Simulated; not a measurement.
# La2O3: interstitial B, part 2 of 3

Aim: put interstitial B into a supercell of La2O3 (P-3m1 host), relax it, and see where its spin, its levels and any extra charge sit.

DFT PBE, scalar-relativistic, plane waves, PAW. The steps go on from the part before.

## 4. The neutral defect

File input.yaml:

```yaml
crystal:
  lattice:
    - [-5.896167, 3.404153, 6.111954]
    - [5.896167, -3.404153, 6.111954]
    - [5.896167, 10.21246, -6.111953]
  atoms:
    - { symbol: La, position: [0.3789989366, 0.5402985787, 0.1670654896] }
    - { symbol: La, position: [0.8782978112, 0.0383334881, 0.1615871012] }
    - { symbol: La, position: [0.7134341131, 0.3719407757, 0.3226437441] }
    - { symbol: La, position: [0.2109317653, 0.8752680791, 0.3359868663] }
    - { symbol: La, position: [0.0277008047, 0.1947492961, 0.4869482585] }
    - { symbol: La, position: [0.5519883641, 0.7083397173, 0.4968590381] }
    - { symbol: La, position: [0.3764957494, 0.0288834568, 0.6652810327], spin: 0.2 }
    - { symbol: La, position: [0.885510318, 0.5389412295, 0.6636718591] }
    - { symbol: La, position: [0.7190761545, 0.8772112146, 0.8318239131] }
    - { symbol: La, position: [0.1939195233, 0.3735217749, 0.8450650968] }
    - { symbol: La, position: [0.0516464796, 0.713366208, 0.0047021978] }
    - { symbol: La, position: [0.5360011632, 0.2077755156, -0.008135889] }
    - { symbol: La, position: [0.2891080421, 0.1172327024, 0.1612094443] }
    - { symbol: La, position: [0.7905808665, 0.6225525958, 0.1675387632] }
    - { symbol: La, position: [0.6166319373, 0.9459418497, 0.3238041106] }
    - { symbol: La, position: [0.130878681, 0.4553446932, 0.3374628407] }
    - { symbol: La, position: [0.9534584085, 0.7825767644, 0.4983421497] }
    - { symbol: La, position: [0.4676720464, 0.2837546265, 0.4860173318], spin: 0.2 }
    - { symbol: La, position: [0.2949631496, 0.6236710488, 0.663648405] }
    - { symbol: La, position: [0.7846157835, 0.1193196665, 0.6621342753] }
    - { symbol: La, position: [0.6435561388, 0.4610717258, 0.8371406266] }
    - { symbol: La, position: [0.1177903378, 0.9503244619, 0.8311026032] }
    - { symbol: La, position: [0.9520069934, 0.2878795389, 0.0079783963] }
    - { symbol: La, position: [0.4592882326, 0.7850043106, -0.0074554177] }
    - { symbol: O, position: [0.1775841574, 0.3381602669, 0.1688655839] }
    - { symbol: O, position: [0.6776712787, 0.8403995556, 0.1598636067] }
    - { symbol: O, position: [0.5146460364, 0.1708011491, 0.3224723043] }
    - { symbol: O, position: [0.010808753, 0.6708962282, 0.3335694897] }
    - { symbol: O, position: [0.8318621415, -0.0013599487, 0.4937266198] }
    - { symbol: O, position: [0.3611931953, 0.514505338, 0.4993498195] }
    - { symbol: O, position: [0.174005307, 0.8328400823, 0.665913905] }
    - { symbol: O, position: [0.6839501234, 0.3487807974, 0.6630154435] }
    - { symbol: O, position: [0.5295758801, 0.687899755, 0.8334641088] }
    - { symbol: O, position: [-0.0064684739, 0.1679386465, 0.836234432] }
    - { symbol: O, position: [0.8478194944, 0.511960779, 0.0034306128] }
    - { symbol: O, position: [0.3425712352, 0.004550731, -0.0056339804] }
    - { symbol: O, position: [0.4874870711, 0.3173690833, 0.1607485325] }
    - { symbol: O, position: [0.9924194733, 0.8218213401, 0.1690399037] }
    - { symbol: O, position: [0.8177759383, 0.147775221, 0.3243938306] }
    - { symbol: O, position: [0.3263252938, 0.6562852228, 0.3335695204] }
    - { symbol: O, position: [0.1479797024, 0.978519792, 0.5002371899] }
    - { symbol: O, position: [0.6718037244, 0.4896335523, 0.4929951833] }
    - { symbol: O, position: [0.4971050091, 0.8217840131, 0.6634758467] }
    - { symbol: O, position: [0.9922490827, 0.311648123, 0.6642502377] }
    - { symbol: O, position: [0.8383926273, 0.6586033493, 0.8332035055] }
    - { symbol: O, position: [0.307771369, 0.1484983026, 0.8275697682] }
    - { symbol: O, position: [0.1490571891, 0.4861880723, 0.0088409993] }
    - { symbol: O, position: [0.6618011183, 0.9963196625, -0.0036173337] }
    - { symbol: O, position: [0.0049302146, -0.0044127296, 0.0039497268] }
    - { symbol: O, position: [0.4954479736, 0.4994273993, 0.0030029402] }
    - { symbol: O, position: [0.334508117, 0.8296305945, 0.1638794218] }
    - { symbol: O, position: [0.8344931372, 0.3336917441, 0.1656966869] }
    - { symbol: O, position: [0.663955963, 0.6606417239, 0.3237340715] }
    - { symbol: O, position: [0.1701514715, 0.1611029569, 0.3325424667] }
    - { symbol: O, position: [0.0103121206, 0.490815653, 0.4967986466] }
    - { symbol: O, position: [0.4982339573, -0.0010784488, 0.4941008971], spin: 0.2 }
    - { symbol: O, position: [0.3544297157, 0.4047973171, 0.7382491758], spin: 0.2 }
    - { symbol: O, position: [0.8362410935, 0.8298999596, 0.6638822869] }
    - { symbol: O, position: [0.6533194501, 0.1728138902, 0.8284822804] }
    - { symbol: O, position: [0.1732640677, 0.6599674608, 0.8382702941] }
    - { symbol: B, position: [0.3304829518, 0.3095812919, 0.6371911874], spin: 0.06 }
magnetization:
  spin_polarized: true
basis:
  ecutwfc: 420
  fft_grid_basis: typed
kpoints:
  mp_grid: { grid: [2, 2, 2] }
hamiltonian:
  xc: pbe
  pseudopotentials: { kind: paw }
scf:
  occupations: { method: gaussian, width: 0.05 }
output:
  forces: true
  stress: false
  eigenvalues: true
  bader: true
  write_density: true
  volumetric_format: npy
  populations: true
```

Command:

```sh
> dft run input.yaml --threads 8 --pin off --max-ram 16384MiB --backend cpu --events-out ev --progress --plain --runs-dir out
```

Output:

```text
Warning: RAYON_NUM_THREADS=8 ignored (pool sized by the plan → 8); use --threads N
La: projections on atomic orbitals take those of the free atom [Kr 4d10] 4f0 5s2 5p6 5d1 6s2, of charge +0.00 (hamiltonian.pseudopotentials.projection_atoms); the dataset's partial waves leave at most 1.9e-5 of an orbital's norm unspanned inside its sphere
Engine: dft, aarch64-unknown-linux-gnu
Pseudopotentials: kind: paw
Pseudopotential: La, paw, valence charge 11, recommended cutoff 420 eV (normal), La.paw
Pseudopotential: O, paw, valence charge 6, recommended cutoff 420 eV (normal), O.paw
Pseudopotential: B, paw, valence charge 3, recommended cutoff 420 eV (normal), B.paw
Functional definition: PBE
  parameter kappa = 0.804
  parameter beta = 0.06672455060314922
  exchange = pbe_x(kappa = kappa, mu = beta*pi^2/3)
  correlation = pbe_c(beta = beta)
Crystal: 61 atoms, lattice volume = 981.407 Å³
Basis set: ecut = 420 eV, 19233 PW (Γ), exchange–correlation on 128×128×180 points (8 copies of the dense FFT grid, shifted against one another)
Bands: 303, of which v1, the nominal top of the filled ones, is band 242 counted from 1 (241 counted from 0)
Symmetry: 1 space group operations
Space group: P1 (ITA 1), of the structure as read, at distance tolerance 9.9e-5 Å
Magnetic group: BNS 1.1 (UNI 1), of the structure as read, at distance tolerance 9.9e-5 Å
k-points: 8
Non-local potential: La, projectors of the file, l = 0: 3, l = 1: 2, l = 2: 2, l = 3: 3
Non-local potential: O, projectors of the file, l = 0: 2, l = 1: 2, l = 2: 1
Non-local potential: B, projectors of the file, l = 0: 2, l = 1: 2, l = 2: 1
PAW form: soft (Blöchl's): semilocal exchange-correlation on the pseudo side does not see the compensation charge
PAW one-centre angular grid: La, 590 points (default); XC on 64 Gauss nodes
PAW one-centre angular grid: O, 110 points (default); XC on 64 Gauss nodes
PAW one-centre angular grid: B, 110 points (default); XC on 64 Gauss nodes
Initial density: superposition of atomic densities (chi_scale 0.1, normalization cell, long waves kept (reshape's long-wave potential 0.16 eV rms))
Starting moments: Σ|m| = 0.86 μB on 5 of 61 sites
Initial wavefunctions: pseudopotential atomic-orbital guess
Functional: x = pbe(κ = 0.804, μ = 0.2195149727645171), c = pbe(β = 0.06672455060314922)
SCF iter   1: F=—  HF=-170694.831398 eV  |F-HF|=—  |Δ(HF+E_count)|=         —  Δρ=3.20e-2 (↑3.20e-2 ↓3.09e-2)  dr2=4.31e1  dr2_m=5.76e-2  M=0.526 μB ∫|m|=0.584 μB  β_m=0.30  ethr=3.10e-3  ⟨swp⟩=5.6  Hψ=20666  notcnv=0
Mixer restart at iter 1: flushing history
preconditioner: auto → Kerker (q_TF=auto, 2.424 Å⁻¹)  [metal: Δε(μ)=0.022 eV  Ē_g=11.590 eV  σ=0.050 eV  W_gap=0.24  n_scr=236 (ndim 8)  ℏωp=24.7 eV  f_vac=0.000  D(μ)=15.07/eV (n_scr^D=78)]
spin=Collinear: Kerker preconditioning applied to the charge; magnetization (m = ρ↑ − ρ↓) channel mixes plain (no charge-response kernel on spin).
SCF iter   2: F=—  HF=-170692.363471 eV  |F-HF|=—  |Δ(HF+E_count)|=    2.47e0  Δρ=1.68e-2 (↑1.68e-2 ↓1.63e-2)  dr2=1.52e1  dr2_m=6.50e-2  M=0.929 μB ∫|m|=0.957 μB  β_m=0.43  ethr=3.10e-3  ⟨swp⟩=5.0  Hψ=9647  notcnv=0  defer=826
[... 1 line left out ...]
spin=Collinear: Resta preconditioning applied to the charge; magnetization (m = ρ↑ − ρ↓) channel mixes plain (no charge-response kernel on spin).
[... 9 lines left out ...]
SCF iter  12: F=—  HF=-170696.865182 eV  |F-HF|=—  |Δ(HF+E_count)|=   4.79e-6  Δρ=4.10e-6 (↑4.10e-6 ↓3.79e-6)  dr2=6.49e-7  dr2_m=5.22e-9  M=1.000 μB ∫|m|=1.065 μB  β_m=0.81  ethr=1.90e-9  ⟨swp⟩=2.0  Hψ=7932  notcnv=0  defer=882
SCF iter  13: F=—  HF=-170696.865183 eV  |F-HF|=—  |Δ(HF+E_count)|=   6.06e-7  Δρ=2.50e-6 (↑2.50e-6 ↓2.38e-6)  dr2=1.97e-7  dr2_m=9.49e-10  M=1.000 μB ∫|m|=1.065 μB  β_m=0.75  ethr=1.34e-10  ⟨swp⟩=2.0  Hψ=8344  notcnv=0  defer=882
SCF iter  14: F=-170696.865183 eV  HF=-170696.865183 eV  |F-HF|=1.86e-8  |Δ(HF+E_count)|=   4.98e-8  Δρ=1.11e-6 (↑1.11e-6 ↓1.11e-6)  dr2=4.57e-8  dr2_m=1.45e-10  M=1.000 μB ∫|m|=1.065 μB  ethr=2.07e-11  ⟨swp⟩=27.2  Hψ=45364  notcnv=0
[... 105 lines left out ...]
    12     La     10.1212     0.0003
    13     La     10.1197     0.0005
    14     La     10.1170     0.0016
    15     La     10.1049     0.0003
    16     La     10.1194     0.0024
    17     La     10.1955     0.0614
    18     La     10.1374     0.1065
    19     La     10.0953     0.0006
    20     La     10.1282     0.0344
    21     La     10.1129     0.0012
    22     La     10.1219     0.0003
    23     La     10.0970     0.0003
    24      O      6.5073     0.0001
    25      O      6.5024     0.0001
    26      O      6.4845     0.0002
    27      O      6.5107     0.0001
    28      O      6.5131     0.0032
    29      O      6.5008     0.0233
    30      O      6.4979     0.0058
    31      O      6.5118     0.0157
    32      O      6.5083     0.0003
    33      O      6.5226     0.0001
    34      O      6.4915     0.0004
    35      O      6.5094     0.0001
    36      O      6.5023     0.0000
    37      O      6.5039     0.0000
    38      O      6.4869     0.0023
    39      O      6.5095     0.0002
    40      O      6.5021    -0.0001
    41      O      6.5172     0.0007
    42      O      6.4940     0.0060
    43      O      6.5302     0.0000
    44      O      6.5129     0.0001
    45      O      6.5201     0.0012
    46      O      6.4827     0.0002
    47      O      6.5169     0.0001
    48      O      6.6600     0.0000
    49      O      6.6805     0.0012
    50      O      6.6694     0.0000
    51      O      6.6612    -0.0000
    52      O      6.6610     0.0002
    53      O      6.6745     0.0004
    54      O      6.6705     0.0010
    55      O      6.6711     0.0017
    56      O      6.3094     0.0816
    57      O      6.6679     0.0005
    58      O      6.6724    -0.0008
    59      O      6.6755     0.0021
    60      B      3.0817     0.4189
  spilling = 0.002285 (of n_electrons = 483.000000)
--- Bader charges: 61 sites ---
  site symbol  charge [e]  shift [e]    m [muB]
     0     La      2.0123     0.0003     0.0004
     1     La      2.0066     0.0003     0.0007
     2     La      2.0101     0.0003     0.0015
     3     La      2.0125     0.0003     0.0004
     4     La      1.9452     0.0002     0.0708
     5     La      2.0066     0.0003     0.0059
     6     La      1.9477     0.0002     0.0881
     7     La      2.0080     0.0003     0.0033
     8     La      2.0037     0.0003     0.0010
     9     La      2.0275     0.0003     0.0081
    10     La      2.0123     0.0003     0.0006
    11     La      2.0097     0.0003     0.0002
    12     La      2.0106     0.0003     0.0003
    13     La      2.0120     0.0003     0.0004
    14     La      2.0114     0.0003     0.0010
    15     La      2.0116     0.0003     0.0003
    16     La      2.0055     0.0003     0.0020
    17     La      1.9478     0.0002     0.0430
    18     La      1.9781     0.0002     0.0822
    19     La      2.0107     0.0003     0.0006
    20     La      2.0132     0.0002     0.0261
    21     La      2.0092     0.0003     0.0010
    22     La      2.0061     0.0003     0.0003
    23     La      2.0167     0.0003     0.0003
    24      O     -1.3167     0.0003     0.0001
    25      O     -1.3161     0.0003     0.0002
    26      O     -1.3082     0.0003     0.0004
    27      O     -1.3181     0.0003     0.0002
    28      O     -1.3200     0.0003     0.0033
    29      O     -1.3107     0.0003     0.0320
    30      O     -1.3181     0.0003     0.0064
    31      O     -1.3166     0.0003     0.0230
    32      O     -1.3011     0.0003     0.0016
    33      O     -1.3255     0.0003     0.0002
    34      O     -1.3152     0.0002     0.0007
    35      O     -1.3186     0.0003     0.0002
    36      O     -1.3153     0.0003     0.0001
    37      O     -1.3164     0.0003     0.0001
    38      O     -1.3091     0.0002     0.0029
    39      O     -1.3187     0.0003     0.0005
    40      O     -1.3071     0.0003     0.0007
    41      O     -1.3217     0.0003     0.0006
    42      O     -1.3125     0.0002     0.0063
    43      O     -1.3213     0.0003     0.0014
    44      O     -1.3196     0.0003     0.0002
    45      O     -1.3172     0.0003     0.0015
    46      O     -1.3122     0.0003     0.0003
    47      O     -1.3200     0.0003     0.0002
    48      O     -1.3866     0.0000     0.0001
    49      O     -1.3851     0.0000     0.0023
    50      O     -1.3869     0.0000     0.0001
    51      O     -1.3840     0.0000     0.0001
    52      O     -1.3871     0.0000     0.0004
    53      O     -1.3860     0.0000     0.0022
    54      O     -1.3876     0.0000     0.0064
    55      O     -1.3860     0.0000     0.0053
    56      O     -1.5552     0.0001     0.1378
    57      O     -1.3880     0.0000     0.0009
    58      O     -1.3868     0.0000     0.0013
    59      O     -1.3858     0.0000     0.0042
    60      B      0.3459     0.0001     0.4176
  estimated error of the sums over rays = 4.0e-4 e
```

Wall time 6.3 min (8 threads of Arm Neoverse N1, shared host); peak memory 13 GiB.

Spin density, up less down.

Spin density, up less down in a lattice plane of the grid's cell (edges 9.15 and 13.28 Å, at 0.161 of the third edge), which holds O.

Values in 10⁻³ e/Å³, 12 rows by 8 columns:
```
-0.01  0  0  0.07  0.03  0  0.01  0.05
 0.23 -0.01  0.07  0.44  0.01 -0.52 -0.01  0.00
 0  0  0.07  0.01  0.15 -0.10  0.03 -0.01
 0.01 -0.03  1.04 36.42  8.30 -0.02  0.10  0.05
 0.51  0.86 -1.26 29.77  6.07 -0.07  0.03 -0.01
 2.59  7.62 -2.24  2.32 -0.23  0.33  0.01  0.92
 0.45  0.62 -0.03 -0.20  0.32  0.04  0  1.27
 0.05 -0.29  0.05  0.03 -0.36  0.07 -0.08  0.05
-0.01  0.20 -0.01  0 -0.04  0.09  0.69  0.01
 0  0.03  0.01  0.03  0  0.07  0.12  0.04
 0.01  0  0  0  0  0.01  0  0.02
 0  0  0  0.01  0  0.03  0.01  0.02
```
Columns run along the first of these edges and rows up along the second, over one cell in 8 and 12 even steps from the bottom left corner. Atoms in the plane (fractional): O at (0.51, 0.32), O at (0.99, 0.84), O at (0.82, 0.32), O at (0.31, 0.83), O at (0.17, 0.33), O at (0.65, 0.83).

**How large is the moment, and where does it sit?**

The supercell carries 1.0 μB. The unpaired spin is localised: about 70 % lies on the atoms within 3.2 Å of the site, which are 10 % of all atoms; mostly on one B atom 1.7 Å from the site (40 %), one O atom 2.7 Å from the site (10 %), one La atom 2.0 Å from the site (10 %) and one La atom 4.3 Å from the site (10 %).

Density of the defect cell less that of the perfect one in a lattice plane of the grid's cell (edges 9.15 and 13.28 Å, at 0.161 of the third edge), which holds O.

Values in e/Å³, 12 rows by 8 columns:
```
 0.08 -0.01  0.01 -0.04  0.27  0.01 -0.06 -0.03
 0.40 -0.10  0.78 -1.18  0.01  0.93 -0.40  0.11
-0.10  0.00  0.06 -0.08 -0.02  0.10 -0.04 -0.10
 0.01  0.00 -0.01 -0.18 -0.03  0.00  0.00 -0.08
 0.00 -0.06  0.05  0.07 -0.01  0.00  0.05 -0.01
-0.03 -0.13  0.01 -0.08  0.05  0.01  0.00  0.01
 0.42  0.01  0.01  0.08  0.03 -0.02 -0.02 -0.01
 0.00 -0.46  0.20 -0.03 -0.78  0.08 -0.06 -0.23
-0.03 -0.01 -0.07 -0.10  0.22  0.02  0.08 -0.04
 0.01  0.00 -0.01  0.01  0.00  0.00 -0.01 -0.06
 0.01  0.00  0.05  0.00 -0.02 -0.06  0.00  0.01
 0.00  0.00  0.00  0.00  0.00 -0.11  0.01  0.09
```
Columns run along the first of these edges and rows up along the second, over one cell in 8 and 12 even steps from the bottom left corner. Atoms in the plane (fractional): O at (0.51, 0.32), O at (0.99, 0.84), O at (0.82, 0.32), O at (0.31, 0.83), O at (0.17, 0.33), O at (0.65, 0.83).

## 5. Energy-resolved densities of the defect cell

input.yaml: that of step 4 with these lines changed.

```diff
@@ -10,5 +10,5 @@
     - { symbol: La, position: [0.2109317653, 0.8752680791, 0.3359868663] }
-    - { symbol: La, position: [0.0277008047, 0.1947492961, 0.4869482585] }
+    - { symbol: La, position: [0.0277008047, 0.1947492961, 0.4869482585], spin: 0.03 }
     - { symbol: La, position: [0.5519883641, 0.7083397173, 0.4968590381] }
-    - { symbol: La, position: [0.3764957494, 0.0288834568, 0.6652810327], spin: 0.2 }
+    - { symbol: La, position: [0.3764957494, 0.0288834568, 0.6652810327], spin: 0.03 }
     - { symbol: La, position: [0.885510318, 0.5389412295, 0.6636718591] }
@@ -23,6 +23,6 @@
     - { symbol: La, position: [0.9534584085, 0.7825767644, 0.4983421497] }
-    - { symbol: La, position: [0.4676720464, 0.2837546265, 0.4860173318], spin: 0.2 }
-    - { symbol: La, position: [0.2949631496, 0.6236710488, 0.663648405] }
+    - { symbol: La, position: [0.4676720464, 0.2837546265, 0.4860173318], spin: 0.02 }
+    - { symbol: La, position: [0.2949631496, 0.6236710488, 0.663648405], spin: 0.03 }
     - { symbol: La, position: [0.7846157835, 0.1193196665, 0.6621342753] }
-    - { symbol: La, position: [0.6435561388, 0.4610717258, 0.8371406266] }
+    - { symbol: La, position: [0.6435561388, 0.4610717258, 0.8371406266], spin: 0.01 }
     - { symbol: La, position: [0.1177903378, 0.9503244619, 0.8311026032] }
@@ -35,5 +35,5 @@
     - { symbol: O, position: [0.8318621415, -0.0013599487, 0.4937266198] }
-    - { symbol: O, position: [0.3611931953, 0.514505338, 0.4993498195] }
+    - { symbol: O, position: [0.3611931953, 0.514505338, 0.4993498195], spin: 0.02 }
     - { symbol: O, position: [0.174005307, 0.8328400823, 0.665913905] }
-    - { symbol: O, position: [0.6839501234, 0.3487807974, 0.6630154435] }
+    - { symbol: O, position: [0.6839501234, 0.3487807974, 0.6630154435], spin: 0.02 }
     - { symbol: O, position: [0.5295758801, 0.687899755, 0.8334641088] }
@@ -61,4 +61,4 @@
     - { symbol: O, position: [0.0103121206, 0.490815653, 0.4967986466] }
-    - { symbol: O, position: [0.4982339573, -0.0010784488, 0.4941008971], spin: 0.2 }
-    - { symbol: O, position: [0.3544297157, 0.4047973171, 0.7382491758], spin: 0.2 }
+    - { symbol: O, position: [0.4982339573, -0.0010784488, 0.4941008971] }
+    - { symbol: O, position: [0.3544297157, 0.4047973171, 0.7382491758], spin: 0.05 }
     - { symbol: O, position: [0.8362410935, 0.8298999596, 0.6638822869] }
@@ -79,2 +79,3 @@
   occupations: { method: gaussian, width: 0.05 }
+  n_extra_bands: 22
 output:
@@ -83,5 +84,21 @@
   eigenvalues: true
-  bader: true
-  write_density: true
+  bader: false
+  write_density: false
   volumetric_format: npy
   populations: true
+  band_densities:
+    - { e_range: [-0.87, -0.26] }
+    - { e_range: [0.26, 0.87] }
+    - { e_range: [-0.34, -0.24] }
+    - { e_range: [0.24, 0.55] }
+  dos:
+    e_range: [-30, 8]
+    de: 0.02
+    method: { smearing: { sigma: 0.03, scheme: gaussian } }
+    projected: { site_lists: { B: [B], La: [La], O: [O] } }
+checkpoint:
+  read: start.run
+  write: ck
+  compress: false
+  write_wavefunctions: false
+  write_every: 100000
```

Command:

```sh
> dft run input.yaml --threads 8 --pin off --max-ram 16384MiB --backend cpu --events-out ev --progress --plain --runs-dir out
```

Output, shortened:

```text
Warning: the band count 264 (scf.n_extra_bands) hosts the net moment |M| = 0.2700 μB (N_el = 483) but caps the reachable moment at 2·n_bands − N_el = 45.0000 μB, below the 303 bands that the automatic rule leaves for it — a moment growing past the seed, or the majority channel's smearing [...]
Warning: checkpoint.read: spin seed differs: saved 2f602796b28a…, current 36deb6f989cd…; the loaded state replaces the seed-built initial guess (but the starting_ns of a DFT+U solve that opens without the state's occupation matrices), so the run may converge into the producing seed's [...]
Warning: RAYON_NUM_THREADS=8 ignored (pool sized by the plan → 8); use --threads N
[...]
    51      O      6.6612    -0.0000
    52      O      6.6610     0.0002
    53      O      6.6745     0.0004
    54      O      6.6705     0.0010
    55      O      6.6711     0.0017
    56      O      6.3095     0.0816
    57      O      6.6679     0.0005
    58      O      6.6724    -0.0008
    59      O      6.6755     0.0021
    60      B      3.0817     0.4189
  spilling = 0.002285 (of n_electrons = 483.000000)
--- Band densities, each state counted as filled ---
  window                                       electrons  max residual (eV)  cut levels
  e_range: [-0.87, -0.26]            1.000000 + 0.000000             1.8e-6           0
  e_range: [0.26, 0.87]              1.000000 + 2.000000             1.8e-6           0
  e_range: [-0.34, -0.24]            1.000000 + 0.000000             1.8e-6           0
  e_range: [0.24, 0.55]              1.000000 + 2.000000             1.8e-6           0
```

It took 9.1 min on 8 threads of Arm Neoverse N1, shared host; peak memory 13 GiB.

A state near the Fermi level.

The state is localised: about 65 % lies on the atoms within 3.2 Å of the site, which are 10 % of all atoms; mostly on one B atom 1.7 Å from the site (30 %), one O atom 2.7 Å from the site (10 %), two La atoms 2.0 Å from the site (15 % together) and one La atom 3.5 Å from the site (10 %). Its character is B 2p (35 %), La 5d (25 %) and La 4f (20 %). The window holds 3 spin-orbitals, empty. The perfect supercell's gap is 3.8 eV at this level.

A state near the Fermi level.

The state is localised: about 65 % lies on the atoms within 3.2 Å of the site, which are 10 % of all atoms; mostly on one B atom 1.7 Å from the site (35 %), one O atom 2.7 Å from the site (15 %), one La atom 2.0 Å from the site (10 %) and one La atom 4.3 Å from the site (10 %). Its character is B 2p (40 %), La 5d (25 %) and O 2p (20 %). The window holds 1 spin-orbital, filled, all of one spin. The perfect supercell's gap is 3.8 eV at this level.

(Part 2 of 3 ends here.)
